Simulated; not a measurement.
# AlCr2C (P6_3/mmc): relaxation of cell and ions

A script is to give a relaxation of cell and ions; the system is AlCr2C (P6_3/mmc).

All numbers are computed with an electronic-structure code through its Python package. Level of theory: DFT PBE, plane waves, PAW.

### 1 The system

Symmetry: P6_3/mmc, No. 194, hexagonal system. Conventional cell: a = 2.825 Å, b = 2.825 Å, c = 12.601 Å, α = 90.00°, β = 90.00°, γ = 120.00°. Around Al (site symmetry -6m2) lie 6 Cr at 2.64 Å and 6 Al at 2.83 Å. Cr (site symmetry 3m) has 3 C at 1.95 Å as nearest neighbours. C (site symmetry -3m) has 6 Cr at 1.95 Å as nearest neighbours.

No structure file is read: the coordinates are typed or built in the script.

### 2 The code

alcr2c_vcrelax.py reads:

```python
"""Variable-cell relaxation of AlCr2C."""

from dataclasses import dataclass
import logging
import sys
import warnings

import dft as az
from ase import Atoms
from ase.io import write
import matplotlib.pyplot as plt
import numpy as np

logging.basicConfig(stream=sys.stdout, format="[%(levelname)s] %(message)s")
log = logging.getLogger("run")
log.setLevel(logging.INFO)


@dataclass
class Settings:
    width_ev: float = 0.1
    kgrid: tuple[int, ...] = (10, 10, 2)
    fmax: float = 0.02


settings = Settings()

def edges_and_angles(cell):
    cell = np.asarray(cell)
    a, b, c = np.linalg.norm(cell, axis=1)
    cosines = cell[1] @ cell[2] / (b * c), cell[0] @ cell[2] / (a * c), cell[0] @ cell[1] / (a * b)
    return (a, b, c, *np.degrees(np.arccos(cosines)))

warnings.simplefilter("ignore", az.DeckWarning)

vectors = np.array([
    [2.825101, 0.0, 0.0],
    [-1.412551, 2.446609, 0.0],
    [0.0, 0.0, 12.601374],
])
xtal = (
    az.Lattice.of(vectors)
    .atom("Al", (2 / 3, 1 / 3, 0.25))
    .atom("Al", (1 / 3, 2 / 3, 0.75))
    .atom("Cr", (1 / 3, 2 / 3, 0.414941))
    .atom("Cr", (2 / 3, 1 / 3, 0.914941))
    .atom("Cr", (2 / 3, 1 / 3, 0.585059))
    .atom("Cr", (1 / 3, 2 / 3, 0.085059))
    .atom("C", (0.0, 0.0, 0.5))
    .atom("C", (0.0, 0.0, 0.0))
    .moments(Cr=3)
)

# a pressure is positive in compression
calculation = xtal.calculation()
calculation = calculation.occupations(az.OccupationsMethod.FERMI_DIRAC, width=settings.width_ev)
calculation = calculation.spin("collinear").kpoints(*settings.kgrid)
calculation = calculation.relax(force_tolerance=settings.fmax, max_steps=40, pressure=2)
steps = []


def collect(event):
    if event["event"] == "relax_step":
        steps.append(event["data"])


res = calculation.session().plan().execute(on_event=collect)
data = res.report
log.info("step   energy (eV)     max comp. (eV/A)   P (GPa)  SCF")
for s in steps:
    log.info(f"{s['step']:4d} {s['lagrangian_ev']:15.5f} {s['allowed_force_max_ev_ang']:12.4f} {s['pressure_gpa']:10.3f} {s['n_scf']:5d}")

first, last = steps[0], steps[-1]
symbols = [site.symbol for site in res.lattice.sites]
log.info(f"energy gained {first['lagrangian_ev'] - last['lagrangian_ev']:.4f} eV in {len(steps) - 1} steps")
for label, vectors in (("before", first["cell_ang"]), ("after", res.lattice.cell_ang)):
    print(label, "a b c (A) {:.4f} {:.4f} {:.4f}  angles {:.2f} {:.2f} {:.2f}".format(*edges_and_angles(vectors)), f" V = {abs(np.linalg.det(vectors)):.3f} A^3")
print("final stress xx yy zz (GPa, compression positive):", np.round(np.diag(data["stress_gpa"]), 3) + 0.0)

log.info("relaxed fractional positions")
for site in res.lattice.sites:
    print(f"  {site.symbol:2s}", " ".join(f"{v % 1:8.5f}" for v in np.round(site.position_frac, 5)))

relaxed = Atoms(symbols, positions=[site.position_ang for site in res.lattice.sites], cell=res.lattice.cell_ang, pbc=True)
write("relaxed.vasp", relaxed, format="vasp")

log.info("atom   start x y z (A)              end x y z (A)")
for symbol, a, b in zip(symbols, first["positions_ang"], last["positions_ang"]):
    print(f"{symbol:3s}", " ".join(f"{v:8.4f}" for v in a), "  ", " ".join(f"{v:8.4f}" for v in b))

fig, (top, bottom) = plt.subplots(2, 1, sharex=True, figsize=(4.5, 4))
top.plot([s["lagrangian_ev"] - last["lagrangian_ev"] for s in steps], "o-")
top.set_ylabel("E - E(final) (eV)")
bottom.semilogy([max(s["allowed_force_max_ev_ang"], 1e-6) for s in steps], "s-")
bottom.set(xlabel="step", ylabel="largest force (eV/A)")
fig.tight_layout()
fig.savefig("relax.png", dpi=100)

for key in ("converged", "n_iterations", "n_electrons", "n_kpoints", "n_pw", "n_symmetry_ops", "free_energy_ev", "fermi_energy_ev"):
    log.info(f"{key:18s} {data[key]}")
```

### 3 What the engine is handed

The package turns the script's settings into the engine's input:

```yaml
crystal:
  lattice:
    - [2.825101, 0.0, 0.0]
    - [-1.412551, 2.446609, 0.0]
    - [0.0, 0.0, 12.601374]
  atoms:
    - { symbol: Al, position: [0.6666666666666666, 0.3333333333333333, 0.25] }
    - { symbol: Al, position: [0.3333333333333333, 0.6666666666666666, 0.75] }
    - { symbol: Cr, position: [0.3333333333333333, 0.6666666666666666, 0.414941] }
    - { symbol: Cr, position: [0.6666666666666666, 0.3333333333333333, 0.914941] }
    - { symbol: Cr, position: [0.6666666666666666, 0.3333333333333333, 0.585059] }
    - { symbol: Cr, position: [0.3333333333333333, 0.6666666666666666, 0.085059] }
    - { symbol: C, position: [0.0, 0.0, 0.5] }
    - { symbol: C, position: [0.0, 0.0, 0.0] }
kpoints:
  mp_grid:
    grid: [10, 10, 2]
magnetization:
  spin_polarized: true
  per_species:
    Cr: 3.0
scf:
  occupations:
    method: fermi_dirac
    width: 0.1
relax:
  f_tol: 0.02
  max_steps: 40
  cell:
    p_target: 2.0
```

### 4 Running it

Launch:

```console
$ python alcr2c_vcrelax.py
```

The log of the run:

```text
RunWarning: the starting moments were not kept: the SCF closed with an absolute magnetisation of 5.5e-5 μB, where they sum to 12 μB in size (4 sites). That is at most 0.1 of that sum. Measured as dr2_m measures the in/out step, that magnetisation stands 6.8e-10 eV from none, at or under the dr2_threshold of 1.0e-7 eV: [...]
[INFO] step   energy (eV)     max comp. (eV/A)   P (GPa)  SCF
[INFO]    1    -15089.42489       0.0000      3.869    16
[INFO]    2    -15089.43791       0.0310      2.343    11
[INFO]    3    -15089.43923       0.0097      2.042     9
[INFO]    4    -15089.43931       0.0018      2.000     8
[INFO]    5    -15089.44043       0.0017      2.017     8
[INFO] energy gained 0.0155 eV in 4 steps
before a b c (A) 2.8251 2.8251 12.6014  angles 90.00 90.00 120.00  V = 87.100 A^3
after a b c (A) 2.8299 2.8299 12.6746  angles 90.00 90.00 120.00  V = 87.901 A^3
final stress xx yy zz (GPa, compression positive): [2.009 2.009 2.033]
[INFO] relaxed fractional positions
  Al  0.66667  0.33333  0.25000
  Al  0.33333  0.66667  0.75000
  Cr  0.33333  0.66667  0.41528
  Cr  0.66667  0.33333  0.91528
  Cr  0.66667  0.33333  0.58472
  Cr  0.33333  0.66667  0.08472
  C   0.00000  0.00000  0.50000
  C   0.00000  0.00000  0.00000
[INFO] atom   start x y z (A)              end x y z (A)
Al    1.4126   0.8155   3.1503      1.4149   0.8169   3.1686
Al   -0.0000   1.6311   9.4510     -0.0000   1.6338   9.5059
Cr   -0.0000   1.6311   5.2288     -0.0000   1.6338   5.2635
Cr    1.4126   0.8155  11.5295      1.4149   0.8169  11.6008
Cr    1.4126   0.8155   7.3725      1.4149   0.8169   7.4111
Cr   -0.0000   1.6311   1.0719     -0.0000   1.6338   1.0738
C     0.0000   0.0000   6.3007     -0.0000  -0.0000   6.3373
C     0.0000   0.0000   0.0000      0.0000   0.0000   0.0000
[INFO] converged          True
[INFO] n_iterations       8
[INFO] n_electrons        70.0
[INFO] n_kpoints          28
[INFO] n_pw               1759
[INFO] n_symmetry_ops     24
[INFO] free_energy_ev     -15089.440425310508
[INFO] fermi_energy_ev    14.970442627812572
```

(Warnings from the package without file and line, shortened, repeats left out.)

Wall time 98 s (1 thread of Arm Neoverse V1, shared host); peak memory 0.65 GiB.

relaxed.vasp, as written:

```text
Al Cr C
 1.0000000000000000
     2.8298529970759283    0.0000002891607181   -0.0000000000000000
    -1.4149267489584918    2.4507244398629253   -0.0000000000000000
    -0.0000000000000000   -0.0000000000000000   12.6745899202949026
 Al  Cr  C
   2   4   2
Cartesian
  1.4149264150644547  0.8169083393947870  3.1686474800737257
 -0.0000001669470185  1.6338163896288562  9.5059424402211761
 -0.0000001669470185  1.6338163896288562  5.2634924330456592
  1.4149264150644547  0.8169083393947870 11.6007873931931105
  1.4149264150644547  0.8169083393947870  7.4110974872492434
 -0.0000001669470185  1.6338163896288562  1.0738025271017917
 -0.0000000000000000 -0.0000000000000000  6.3372949601474513
  0.0000000000000000  0.0000000000000000  0.0000000000000000
```

### 5 What the engine kept of the run

From the engine's report, whether the script printed it or not:

```tsv
item	value
SCF cycles in all	52
k-points solved	28
plane waves	1759
bands	50
valence electrons	70
free energy (eV)	-15089.44043
Fermi level (eV)	14.970
pressure (GPa; positive when compressed)	2.02
```

### 6 How the relaxation went

Relaxation path:

| step | E - E(step 1) (eV/cell) | largest force component (eV/Å) | pressure (GPa) | volume (Å³) |
| --- | --- | --- | --- | --- |
| 1 | 0.0000 | 0.0000 | 3.87 | 87.10 |
| 2 | -0.0130 | 0.0310 | 2.34 | 87.79 |
| 3 | -0.0143 | 0.0097 | 2.04 | 87.89 |
| 4 | -0.0144 | 0.0018 | 2.00 | 87.90 |
| 5 | -0.0155 | 0.0017 | 2.02 | 87.90 |

Step 1 is the start. Step 5 repeats the geometry before it on a plane-wave basis chosen anew for that cell, so its energy need not be comparable with the rows above.

«Before» is this run's own start.

|  | before | after | change |
| --- | --- | --- | --- |
| a (Å) | 2.825 | 2.830 | +0.2 % |
| b (Å) | 2.825 | 2.830 | +0.2 % |
| c (Å) | 12.601 | 12.675 | +0.6 % |
| volume (Å³/atom) | 10.89 | 10.99 | +0.9 % |
| shortest distance (Å) | 1.952 | 1.955 | +0.2 % |
| space group (0.01 Å) | P6_3/mmc | P6_3/mmc | same |

The run keeps the 24 symmetry operations of the start, so it could not have lowered the symmetry.

Under a set pressure the enthalpy E + pV is minimised, so E itself may rise.

### 7 Results

| quantity | value |
| --- | --- |
| free energy | -15089.4404 eV (-1886.1801 eV/atom) |
| moment, net / absolute | 0.00 / 0.00 μB per cell |
| moves of the relaxation | 3 |
| last largest force component | 0.0017 eV/Å |
| relaxed conventional cell | a = 2.830 Å, b = 2.830 Å, c = 12.675 Å, α = 90.00°, β = 90.00°, γ = 120.00° |
| space group at the end | P6_3/mmc |

The volume grew by 0.9 % over 3 moves under the 2 GPa asked, and the space group stayed P6_3/mmc. The starting moments died away: the state reached is non-magnetic. Notes:
- The SCF didn't keep the moments it started from (some shrank, vanished or turned); what is printed is the state reached.
- Part of the cell is held or a pressure is applied, so the end point needn't be the zero-pressure lattice.
- At a fixed pressure a relaxation lowers the enthalpy F + PV, while F alone can rise.
- The mesh is modest for a metal, so energies can be off by several to tens of meV an atom and pressures by half a GPa or more; differences at equal mesh fare better.
- The zero of the levels is a convention of the potentials, so an absolute Fermi energy is no work function.
- Energies along a relaxation are free energies. Rows at an unchanged volume are solved on a plane-wave basis chosen afresh for that cell, so the energy jumps there and such rows are no steps of the walk.
- Symmetry holds the cell in this phase, whether or not it is the stable one at this pressure.
- No functional is typed, so the default, PBE, holds.
- This cell is a computed structure, which may not be the phase found in nature. The starting moments were not kept in at least one run, so it stands on a weaker or other magnetic state than the one typed.
